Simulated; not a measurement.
# CH3Ge (doublet): PBE, r2SCAN, PBE0, B3LYP, r2SCAN0 over a scan of the distance Ge1–C2, cc-pVTZ, part 2 of 3

Gaussian basis; cc-pVTZ, all electrons in the functionals. The steps go on from the part before.

## 13. r2SCAN, 4.673 Å

The input, in.yaml:

```yaml
crystal:
  periodic: [false, false, false]
  atoms:
    - {symbol: Ge, position_ang: [0.000000, 0.034488, 0.685473]}
    - {symbol: C, position_ang: [0.000000, -0.237532, -3.979603]}
    - {symbol: H, position_ang: [0.000000, 1.361542, 1.444233]}
    - {symbol: H, position_ang: [0.000000, -1.227770, 1.535566]}
    - {symbol: H, position_ang: [0.000000, 0.211172, -4.959019]}
basis:
  gaussian: {orbitals: cc-pVTZ}
magnetization: {spin_polarized: true, initial_magnetization: 1}
hamiltonian: {xc: {name: r2SCAN}}
output: {forces: true}
```

Run with:

```sh
dft run in.yaml --threads 2 --pin off --events-out ev --progress --plain --max-ram 24576MiB --backend cuda --devices 0, --max-vram 18GiB
```

Output:

```text
Functional definition: r2SCAN
  name "r2SCAN"
  cite "Furness, Kaplan, Ning, Perdew & Sun, J. Phys. Chem. Lett. 11, 8208 (2020) doi:10.1021/acs.jpclett.0c02405"
  cite "Furness, Kaplan, Ning, Perdew & Sun, J. Phys. Chem. Lett. 11, 9248 (2020) doi:10.1021/acs.jpclett.0c03077"
  parent r2scan
  parameter k0 = 0.174
  parameter k1 = 0.065
  parameter a1 = 4.9479
  exchange = r2scan_x(k0 = k0, k1 = k1, a1 = a1)
  correlation = r2scan_c
701 factors; their error is unknown
mean field evaluation 1: about -57576.9628 eV, gradient 4.6e1 eV
mean field evaluation 2: about -57332.7248 eV, gradient 8.1e1 eV
mean field evaluation 4: about -57554.4421 eV, gradient 4.0e1 eV
mean field evaluation 8: about -57594.9973 eV, gradient 7.9e0 eV
mean field evaluation 16: about -57595.9475 eV, gradient 3.7e-1 eV
mean field evaluation 32: about -57595.9883 eV, gradient 8.4e-6 eV
mean field evaluation 64: about -57595.5784 eV, gradient 8.2e-1 eV
mean field evaluation 96: about -57595.7889 eV, gradient 2.1e0 eV
mean field evaluation 128: about -57595.9874 eV, gradient 1.7e-3 eV
mean field evaluation 160: about -57595.9086 eV, gradient 2.3e-1 eV
mean field evaluation 192: about -57595.3301 eV, gradient 7.0e-1 eV
mean field evaluation 224: about -57595.9808 eV, gradient 2.5e-1 eV
mean field evaluation 256: about -57595.9826 eV, gradient 8.9e-2 eV
mean field -57595.98828925 eV, -2116.6135296668 hartree, gradient 5.7e-9 eV, S^2 1.536560; 17 other end points of the search recorded, 0 dependent functions left out
the calculation of the forces begins
reference -57595.98830528 eV, -2116.6135302561 hartree; 21, 20 occupied and 94, 95 virtual orbitals, 701 factors
WARN: the results are in doubt because the forces break the atoms' symmetry
Total energy: -57595.98830528 eV, -2116.6135302561 hartree
Atom 0 at     0.000000     0.034488     0.685473 Å, force    -0.010355     0.025733    -2.150116 eV/Å
Atom 1 at     0.000000    -0.237532    -3.979603 Å, force    -0.001758    -0.597729     1.192450 eV/Å
Atom 2 at     0.000000     1.361542     1.444233 Å, force     0.004170     0.161065     1.047134 eV/Å
Atom 3 at     0.000000    -1.227770     1.535566 Å, force     0.005154    -0.174307     1.105197 eV/Å
Atom 4 at     0.000000     0.211172    -4.959019 Å, force     0.002790     0.585238    -1.194665 eV/Å
Dipole moment:     0.000177     0.128351    -0.127713 e Å
In doubt: the forces break the atoms' symmetry
```

It took 38 s on 1 × H100 (card shared with other runs) with 2 threads of AMD EPYC 7R13, shared host; peak host memory 0.79 GiB.

From the report: ⟨S²⟩ of the determinant 1.537 (pure doublet: 0.75). The determinant of r2SCAN (⟨S²⟩ 1.54) is far from a pure spin state, so its energy mixes those of several spin states; that is harmless only where they are near-degenerate. The program marks this result as in doubt; its last lines say why.

From 1.750 Å: +4.606 eV.

## 14. PBE0, 1.571 Å

The input, in.yaml:

```yaml
crystal:
  periodic: [false, false, false]
  atoms:
    - {symbol: Ge, position_ang: [0.000000, 0.007676, 0.225643]}
    - {symbol: C, position_ang: [0.000000, -0.083774, -1.342693]}
    - {symbol: H, position_ang: [0.000000, 1.334730, 0.984403]}
    - {symbol: H, position_ang: [0.000000, -1.254582, 1.075736]}
    - {symbol: H, position_ang: [0.000000, 0.364930, -2.322109]}
basis:
  gaussian: {orbitals: cc-pVTZ}
magnetization: {spin_polarized: true, initial_magnetization: 1}
hamiltonian: {xc: {name: PBE0}}
output: {orbitals: {seedname: orbitals}}
```

Same command.

Output (excerpt; [...] marks lines left out):

```text
Functional definition: PBE0
  name "PBE0"
  cite "Adamo & Barone, J. Chem. Phys. 110, 6158 (1999) doi:10.1063/1.478522"
  cite "Perdew, Burke & Ernzerhof, Phys. Rev. Lett. 77, 3865 (1996) doi:10.1103/PhysRevLett.77.3865"
  parent pbe
[...]
767 factors; their error is unknown
[...]
mean field -57592.14781680 eV, -2116.4723949076 hartree, gradient 2.2e-5 eV, S^2 0.768955; 0 other end points of the search recorded, 0 dependent functions left out
reference -57592.14784106 eV, -2116.4723957991 hartree; 21, 20 occupied and 94, 95 virtual orbitals, 767 factors
Total energy: -57592.14784106 eV, -2116.4723957991 hartree
```

Run time: 8.5 s. Hardware: 1 × H100 (card shared with other runs) with 2 threads of AMD EPYC 7R13, shared host; peak host memory 0.76 GiB.

From the report: ⟨S²⟩ of the determinant 0.769 (pure doublet: 0.75).

The fields below are evaluated on a grid from the run's orbitals.

Frontier orbitals at PBE0/cc-pVTZ (alpha spin), with the share of their density that lies nearest to each atom:

```
orbital  energy (eV)                                    lies on
 HOMO-1        -7.29                  C2 62 %; Ge1 25 %; H5 6 %
   HOMO        -7.13                   C2 66 %; H3 14 %; H5 9 %
   LUMO        -0.84  Ge1 35 %; C2 25 %; H3, H4 about 17 % each
```

ELF in a plane through or near 5 of the atoms.

Ten even steps from ' ' (0.00) to '@' (1.00):
```
                                                        
                                                        
                                                        
                                ..--====::              
                  ....        ::**@@@@@@%%==..          
                ..::--::..    ==%%@@@@@@@@%%--          
              ..--==++++==....**@@@@@@@@@@@@**          
          ..::==++**####**==::++%%@@@@@@@@@@##          
        ..++##%%%%##----##==..::::**@@@@@@%%==          
        --%%@@@@@@%%++--++::**++++..++**++::            
        ==@@@@@@@@@@==++##..++++**::----..              
        ::##@@@@@@##++++++::....::++##++--              
          --++**==--::::::::==%%@@@@@@@@%%::            
              ..          ::##@@@@@@@@@@@@==            
                          ::##@@@@@@@@@@@@--            
                          ..**@@@@@@@@@@%%..            
                            ::##%%@@%%++::              
                              ....::..                  
                                                        
                                                        
```
The map spans 9.3 Å across and 8.0 Å up, centred on the molecule. Atoms in the plane (x, y in Å): Ge1 (0.5, 0.0), C2 (-1.0, 0.3), H3 (1.1, -1.4), H4 (1.5, 1.2), H5 (-2.1, 0.0).

log10 of the density (e/Å³) in the same plane.

Values, 10 rows by 14 columns:
```
-4.0 -4.0 -4.0 -4.0 -4.0 -4.0 -4.0 -4.0 -4.0 -4.0 -4.0 -4.0 -4.0 -4.0
-4.0 -4.0 -4.0 -4.0 -3.8 -3.5 -3.5 -3.4 -3.1 -3.0 -3.2 -3.8 -4.0 -4.0
-4.0 -4.0 -4.0 -3.1 -2.4 -2.1 -2.2 -2.2 -1.7 -1.6 -1.9 -2.7 -3.7 -4.0
-4.0 -4.0 -3.1 -2.2 -1.4 -1.0 -1.1 -1.2 -0.6 -0.3 -1.0 -2.1 -3.3 -4.0
-4.0 -3.4 -2.4 -1.2 -0.3  0.3  0.1  0.0  0.1 -0.2 -0.9 -2.1 -3.2 -4.0
-4.0 -3.3 -2.1 -0.7  0.1  0.1  0.1  1.2  1.1 -0.6 -1.4 -2.5 -3.6 -4.0
-4.0 -3.7 -2.8 -1.8 -1.3 -1.1 -1.0 -0.6  0.0 -0.4 -1.3 -2.5 -3.7 -4.0
-4.0 -4.0 -3.9 -3.2 -2.8 -2.5 -2.1 -1.3 -0.7 -1.0 -1.7 -2.8 -3.9 -4.0
-4.0 -4.0 -4.0 -4.0 -3.9 -3.5 -3.0 -2.3 -1.9 -2.0 -2.5 -3.4 -4.0 -4.0
-4.0 -4.0 -4.0 -4.0 -4.0 -4.0 -4.0 -3.6 -3.3 -3.4 -3.7 -4.0 -4.0 -4.0
```
The map spans 9.3 Å across and 8.0 Å up, centred on the molecule. Atoms in the plane (x, y in Å): Ge1 (0.5, 0.0), C2 (-1.0, 0.3), H3 (1.1, -1.4), H4 (1.5, 1.2), H5 (-2.1, 0.0).

On the surface of density 0.002 e/bohr³ the electrostatic potential runs from -0.70 V near C2 to 1.10 V near Ge1.

The spin density lies nearest to C2 71 %; Ge1 9 % (beta excess); H3, H5 about 8 % each.

## 15. PBE0, 1.750 Å

The input, in.yaml:

```yaml
crystal:
  periodic: [false, false, false]
  atoms:
    - {symbol: Ge, position_ang: [0.000000, 0.009227, 0.252245]}
    - {symbol: C, position_ang: [0.000000, -0.092669, -1.495242]}
    - {symbol: H, position_ang: [0.000000, 1.336281, 1.011005]}
    - {symbol: H, position_ang: [0.000000, -1.253031, 1.102338]}
    - {symbol: H, position_ang: [0.000000, 0.356035, -2.474658]}
basis:
  gaussian: {orbitals: cc-pVTZ}
magnetization: {spin_polarized: true, initial_magnetization: 1}
hamiltonian: {xc: {name: PBE0}}
output: {orbitals: {seedname: orbitals}}
```

Same command.

Output (excerpt; [...] marks lines left out):

```text
Functional definition: PBE0
  name "PBE0"
  cite "Adamo & Barone, J. Chem. Phys. 110, 6158 (1999) doi:10.1063/1.478522"
  cite "Perdew, Burke & Ernzerhof, Phys. Rev. Lett. 77, 3865 (1996) doi:10.1103/PhysRevLett.77.3865"
  parent pbe
[...]
767 factors; their error is unknown
[...]
mean field -57592.87546236 eV, -2116.4991353886 hartree, gradient 2.8e-5 eV, S^2 0.809351; 3 other end points of the search recorded, 0 dependent functions left out
reference -57592.87548737 eV, -2116.4991363076 hartree; 21, 20 occupied and 94, 95 virtual orbitals, 767 factors
Total energy: -57592.87548737 eV, -2116.4991363076 hartree
```

Wall time 4.3 s (1 × H100 (card shared with other runs) with 2 threads of AMD EPYC 7R13, shared host); peak host memory 0.76 GiB.

From the report: ⟨S²⟩ of the determinant 0.809 (pure doublet: 0.75).

## 16. PBE0, 1.891 Å

The input, in.yaml:

```yaml
crystal:
  periodic: [false, false, false]
  atoms:
    - {symbol: Ge, position_ang: [0.000000, 0.010442, 0.273079]}
    - {symbol: C, position_ang: [0.000000, -0.099635, -1.614714]}
    - {symbol: H, position_ang: [0.000000, 1.337496, 1.031839]}
    - {symbol: H, position_ang: [0.000000, -1.251816, 1.123172]}
    - {symbol: H, position_ang: [0.000000, 0.349069, -2.594130]}
basis:
  gaussian: {orbitals: cc-pVTZ}
magnetization: {spin_polarized: true, initial_magnetization: 1}
hamiltonian: {xc: {name: PBE0}}
output: {forces: true, orbitals: {seedname: orbitals}}
```

Same command.

Output (excerpt; [...] marks lines left out):

```text
Functional definition: PBE0
  name "PBE0"
  cite "Adamo & Barone, J. Chem. Phys. 110, 6158 (1999) doi:10.1063/1.478522"
  cite "Perdew, Burke & Ernzerhof, Phys. Rev. Lett. 77, 3865 (1996) doi:10.1103/PhysRevLett.77.3865"
  parent pbe
[...]
767 factors; their error is unknown
[...]
mean field -57592.61785257 eV, -2116.4896684034 hartree, gradient 4.5e-5 eV, S^2 0.939355; 2 other end points of the search recorded, 0 dependent functions left out
[...]
Atom 1 at     0.000000    -0.099635    -1.614714 Å, force    -0.000000    -0.077929     3.219821 eV/Å
Atom 2 at     0.000000     1.337496     1.031839 Å, force     0.000000    -0.013514    -0.120575 eV/Å
Atom 3 at     0.000000    -1.251816     1.123172 Å, force     0.000000    -0.015156    -0.146245 eV/Å
Atom 4 at     0.000000     0.349069    -2.594130 Å, force     0.000000     0.158757    -0.004066 eV/Å
Dipole moment:    -0.000000     0.090484     0.186151 e Å
```

Run time: 2.4 s. Hardware: 1 × H100 (card shared with other runs) with 2 threads of AMD EPYC 7R13, shared host; peak host memory 0.77 GiB.

From the report: ⟨S²⟩ of the determinant 0.939 (pure doublet: 0.75).

From 1.750 Å: +0.258 eV.

## 17. PBE0, 2.473 Å

The input, in.yaml:

```yaml
crystal:
  periodic: [false, false, false]
  atoms:
    - {symbol: Ge, position_ang: [0.000000, 0.015472, 0.359353]}
    - {symbol: C, position_ang: [0.000000, -0.128484, -2.109454]}
    - {symbol: H, position_ang: [0.000000, 1.342526, 1.118113]}
    - {symbol: H, position_ang: [0.000000, -1.246786, 1.209446]}
    - {symbol: H, position_ang: [0.000000, 0.320220, -3.088870]}
basis:
  gaussian: {orbitals: cc-pVTZ}
magnetization: {spin_polarized: true, initial_magnetization: 1}
hamiltonian: {xc: {name: PBE0}}
output: {forces: true, orbitals: {seedname: orbitals}}
```

The command is unchanged.

Output (excerpt; [...] marks lines left out):

```text
Functional definition: PBE0
  name "PBE0"
  cite "Adamo & Barone, J. Chem. Phys. 110, 6158 (1999) doi:10.1063/1.478522"
  cite "Perdew, Burke & Ernzerhof, Phys. Rev. Lett. 77, 3865 (1996) doi:10.1103/PhysRevLett.77.3865"
  parent pbe
[...]
767 factors; their error is unknown
[...]
mean field -57590.05752028 eV, -2116.3955779273 hartree, gradient 2.7e-6 eV, S^2 1.611653; 6 other end points of the search recorded, 0 dependent functions left out
[...]
Atom 1 at     0.000000    -0.128484    -2.109454 Å, force    -0.000000    -0.665807     4.381250 eV/Å
Atom 2 at     0.000000     1.342526     1.118113 Å, force    -0.000000     0.095647    -0.331811 eV/Å
Atom 3 at     0.000000    -1.246786     1.209446 Å, force    -0.000000    -0.204355    -0.375813 eV/Å
Atom 4 at     0.000000     0.320220    -3.088870 Å, force    -0.000000     0.636954    -0.187354 eV/Å
Dipole moment:    -0.000000     0.084005     0.190814 e Å
```

Run time: 14 s. Hardware: 1 × H100 (card shared with other runs) with 2 threads of AMD EPYC 7R13, shared host; peak host memory 0.78 GiB.

From the report: ⟨S²⟩ of the determinant 1.612 (pure doublet: 0.75). The determinant of PBE0 (⟨S²⟩ 1.61) is far from a pure spin state, so its energy mixes those of several spin states; that is harmless only where they are near-degenerate.

From 1.750 Å: +2.818 eV.

## 18. PBE0, 3.186 Å

The input, in.yaml:

```yaml
crystal:
  periodic: [false, false, false]
  atoms:
    - {symbol: Ge, position_ang: [0.000000, 0.021635, 0.465045]}
    - {symbol: C, position_ang: [0.000000, -0.163825, -2.715552]}
    - {symbol: H, position_ang: [0.000000, 1.348689, 1.223805]}
    - {symbol: H, position_ang: [0.000000, -1.240623, 1.315138]}
    - {symbol: H, position_ang: [0.000000, 0.284879, -3.694968]}
basis:
  gaussian: {orbitals: cc-pVTZ}
magnetization: {spin_polarized: true, initial_magnetization: 1}
hamiltonian: {xc: {name: PBE0}}
output: {forces: true, orbitals: {seedname: orbitals}}
```

The command is unchanged.

Output (excerpt; [...] marks lines left out):

```text
Functional definition: PBE0
  name "PBE0"
  cite "Adamo & Barone, J. Chem. Phys. 110, 6158 (1999) doi:10.1063/1.478522"
  cite "Perdew, Burke & Ernzerhof, Phys. Rev. Lett. 77, 3865 (1996) doi:10.1103/PhysRevLett.77.3865"
  parent pbe
[...]
767 factors; their error is unknown
[...]
mean field -57588.43790876 eV, -2116.3360583017 hartree, gradient 2.4e-6 eV, S^2 1.492468; 13 other end points of the search recorded, 0 dependent functions left out
[...]
WARN: the results are in doubt because the forces break the atoms' symmetry
[...]
Atom 1 at     0.000000    -0.163825    -2.715552 Å, force    -0.022652    -1.155670     1.341569 eV/Å
Atom 2 at     0.000000     1.348689     1.223805 Å, force    -0.172856     0.278545     1.035536 eV/Å
Atom 3 at     0.000000    -1.240623     1.315138 Å, force    -0.189438    -0.309411     1.005212 eV/Å
Atom 4 at     0.000000     0.284879    -3.694968 Å, force    -0.052920     0.976700    -1.122948 eV/Å
Dipole moment:    -0.001075     0.086121     0.063074 e Å
In doubt: the forces break the atoms' symmetry
```

It took 7.5 s on 1 × H100 (card shared with other runs) with 2 threads of AMD EPYC 7R13, shared host; peak host memory 0.77 GiB.

From the report: ⟨S²⟩ of the determinant 1.492 (pure doublet: 0.75). The determinant of PBE0 (⟨S²⟩ 1.49) is far from a pure spin state, so its energy mixes those of several spin states; that is harmless only where they are near-degenerate. Mind the lines of doubt at the end of the log.

From 1.750 Å: +4.438 eV.

## 19. PBE0, 4.673 Å

The input, in.yaml:

```yaml
crystal:
  periodic: [false, false, false]
  atoms:
    - {symbol: Ge, position_ang: [0.000000, 0.034488, 0.685473]}
    - {symbol: C, position_ang: [0.000000, -0.237532, -3.979603]}
    - {symbol: H, position_ang: [0.000000, 1.361542, 1.444233]}
    - {symbol: H, position_ang: [0.000000, -1.227770, 1.535566]}
    - {symbol: H, position_ang: [0.000000, 0.211172, -4.959019]}
basis:
  gaussian: {orbitals: cc-pVTZ}
magnetization: {spin_polarized: true, initial_magnetization: 1}
hamiltonian: {xc: {name: PBE0}}
output: {forces: true, orbitals: {seedname: orbitals}}
```

The command is unchanged.

Output (excerpt; [...] marks lines left out):

```text
Functional definition: PBE0
  name "PBE0"
  cite "Adamo & Barone, J. Chem. Phys. 110, 6158 (1999) doi:10.1063/1.478522"
  cite "Perdew, Burke & Ernzerhof, Phys. Rev. Lett. 77, 3865 (1996) doi:10.1103/PhysRevLett.77.3865"
  parent pbe
[...]
767 factors; their error is unknown
[...]
mean field -57588.40892590 eV, -2116.3349932014 hartree, gradient 3.1e-9 eV, S^2 1.206165; 9 other end points of the search recorded, 0 dependent functions left out
[...]
WARN: the results are in doubt because the forces break the atoms' symmetry
[...]
Atom 1 at     0.000000    -0.237532    -3.979603 Å, force     0.000453    -0.656417     1.303311 eV/Å
Atom 2 at     0.000000     1.361542     1.444233 Å, force    -0.001785     0.239680     1.206239 eV/Å
Atom 3 at     0.000000    -1.227770     1.535566 Å, force    -0.002105    -0.242309     1.268446 eV/Å
Atom 4 at     0.000000     0.211172    -4.959019 Å, force    -0.000931     0.642110    -1.309606 eV/Å
Dipole moment:     0.000044     0.127488    -0.140698 e Å
In doubt: the forces break the atoms' symmetry
```

Run time: 22 s. Hardware: 1 × H100 (card shared with other runs) with 2 threads of AMD EPYC 7R13, shared host; peak host memory 0.77 GiB.

From the report: ⟨S²⟩ of the determinant 1.206 (pure doublet: 0.75). The program marks this result as in doubt; its last lines say why.

From 1.750 Å: +4.467 eV.

The fields below are evaluated on a grid from the run's orbitals.

Frontier orbitals at PBE0/cc-pVTZ (alpha spin), with the share of their density that lies nearest to each atom:

```
orbital  energy (eV)                           lies on
   HOMO        -6.04  Ge1 66 %; H3, H4 about 16 % each
   LUMO        -3.36                  C2 85 %; H5 15 %
```

ELF in a plane through or near 5 of the atoms.

Ten even steps from '0' (0.00) to '9' (1.00):
```
0000000000000000000000000000
0000000000000000000000000000
0000000000000000000110000000
0000000000000000004652000000
0000000010000000038997200000
0000000255200011169999600000
0000000488700166479999700000
0000111499810398548999600000
0002454179910498323898400000
0006999349910697354253100000
0017999638700697344243100000
0007999513300698322886300000
0005898201000588548998500000
0000452000000365489999600000
0000000000000011189999500000
0000000000000000069997200000
0000000000000000015752000000
0000000000000000001210000000
0000000000000000000000000000
0000000000000000000000000000
```
The map spans 13.0 Å across and 7.8 Å up, centred on the molecule. Atoms in the plane (x, y in Å): Ge1 (1.7, 0.0), C2 (-2.9, 0.3), H3 (2.5, -1.3), H4 (2.6, 1.3), H5 (-3.9, -0.2).

On the surface of density 0.002 e/bohr³ the electrostatic potential runs from -1.55 V near C2 to 2.22 V near Ge1.

The spin density lies nearest to C2 56 %; Ge1 27 % (both signs); H5 8 %.

## 20. B3LYP, 1.571 Å

The input, in.yaml:

```yaml
crystal:
  periodic: [false, false, false]
  atoms:
    - {symbol: Ge, position_ang: [0.000000, 0.007676, 0.225643]}
    - {symbol: C, position_ang: [0.000000, -0.083774, -1.342693]}
    - {symbol: H, position_ang: [0.000000, 1.334730, 0.984403]}
    - {symbol: H, position_ang: [0.000000, -1.254582, 1.075736]}
    - {symbol: H, position_ang: [0.000000, 0.364930, -2.322109]}
basis:
  gaussian: {orbitals: cc-pVTZ}
magnetization: {spin_polarized: true, initial_magnetization: 1}
hamiltonian: {xc: {name: B3LYP}}
```

Same command.

Output (excerpt; [...] marks lines left out):

```text
Functional definition: B3LYP
  name "B3LYP"
  cite "Stephens, Devlin, Chabalowski & Frisch, J. Phys. Chem. 98, 11623 (1994) doi:10.1021/j100096a001"
  cite "Becke, Phys. Rev. A 38, 3098 (1988) doi:10.1103/PhysRevA.38.3098"
  cite "Lee, Yang & Parr, Phys. Rev. B 37, 785 (1988) doi:10.1103/PhysRevB.37.785"
  cite "Vosko, Wilk & Nusair, Can. J. Phys. 58, 1200 (1980) doi:10.1139/p80-159"
[...]
758 factors; their error is unknown
[...]
mean field -57602.08303560 eV, -2116.8375074639 hartree, gradient 1.9e-5 eV, S^2 0.762475; 0 other end points of the search recorded, 0 dependent functions left out
reference -57602.08323938 eV, -2116.8375149529 hartree; 21, 20 occupied and 94, 95 virtual orbitals, 758 factors
Total energy: -57602.08323938 eV, -2116.8375149529 hartree
```

Wall time 4 s (1 × H100 (card shared with other runs) with 2 threads of AMD EPYC 7R13, shared host); peak host memory 0.76 GiB.

From the report: ⟨S²⟩ of the determinant 0.762 (pure doublet: 0.75).

## 21. B3LYP, 1.750 Å

The input, in.yaml:

```yaml
crystal:
  periodic: [false, false, false]
  atoms:
    - {symbol: Ge, position_ang: [0.000000, 0.009227, 0.252245]}
    - {symbol: C, position_ang: [0.000000, -0.092669, -1.495242]}
    - {symbol: H, position_ang: [0.000000, 1.336281, 1.011005]}
    - {symbol: H, position_ang: [0.000000, -1.253031, 1.102338]}
    - {symbol: H, position_ang: [0.000000, 0.356035, -2.474658]}
basis:
  gaussian: {orbitals: cc-pVTZ}
magnetization: {spin_polarized: true, initial_magnetization: 1}
hamiltonian: {xc: {name: B3LYP}}
```

The command is unchanged.

Output (excerpt; [...] marks lines left out):

```text
Functional definition: B3LYP
  name "B3LYP"
  cite "Stephens, Devlin, Chabalowski & Frisch, J. Phys. Chem. 98, 11623 (1994) doi:10.1021/j100096a001"
  cite "Becke, Phys. Rev. A 38, 3098 (1988) doi:10.1103/PhysRevA.38.3098"
  cite "Lee, Yang & Parr, Phys. Rev. B 37, 785 (1988) doi:10.1103/PhysRevB.37.785"
  cite "Vosko, Wilk & Nusair, Can. J. Phys. 58, 1200 (1980) doi:10.1139/p80-159"
[...]
758 factors; their error is unknown
[...]
mean field -57602.83765109 eV, -2116.8652390720 hartree, gradient 2.4e-5 eV, S^2 0.780723; 3 other end points of the search recorded, 0 dependent functions left out
reference -57602.83786091 eV, -2116.8652467825 hartree; 21, 20 occupied and 94, 95 virtual orbitals, 758 factors
Total energy: -57602.83786091 eV, -2116.8652467825 hartree
```

Run time: 3 s. Hardware: 1 × H100 (card shared with other runs) with 2 threads of AMD EPYC 7R13, shared host; peak host memory 0.76 GiB.

From the report: ⟨S²⟩ of the determinant 0.781 (pure doublet: 0.75).

(Part 2 of 3 ends here.)
